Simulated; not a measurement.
# Ta4N5: one candidate structure, part 2 of 2

Aim: relax Ta4N5 from this start, structure listed in a database for this formula (I4/m, No. 87), and see where it ends.

DFT r2SCAN, scalar-relativistic, plane waves, PAW. Earlier steps stand in the parts before.

### 4 Results

The summary covers parts 1 to 2. Changes of volume or cell count from the first structure of part 1.

Formation energies count from the elements, computed with the same settings in runs not shown here.

| quantity | value |
| --- | --- |
| cell (conventional) | a = 6.865 Å, b = 6.865 Å, c = 4.264 Å, α = 90.00°, β = 90.00°, γ = 90.00° |
| space group | I4/m (No. 87) |
| volume | 11.16 Å³/atom |
| gap on the mesh | none (metal) |
| formation energy from the elements | -1.268 eV/atom |

**Reading.** The space group stayed I4/m, and from the first guess the volume went from 11.22 to 11.16 Å³/atom. With -1.27 eV/atom it lies under the elements, which doesn't yet make it stable against other compounds of them. The runs treat Ta without spin-orbit coupling. Spin polarisation is off in the runs that give these values; a magnetic solution could lie lower.

Wall time of the runs with 9 atoms in the input: r2SCAN single point, 7.2 s; r2SCAN cell relaxation, 1.9 min. They ran on 4 threads of Arm Neoverse V1. Each time covers all that its run computed. The hosts were shared, and the program was a development build.
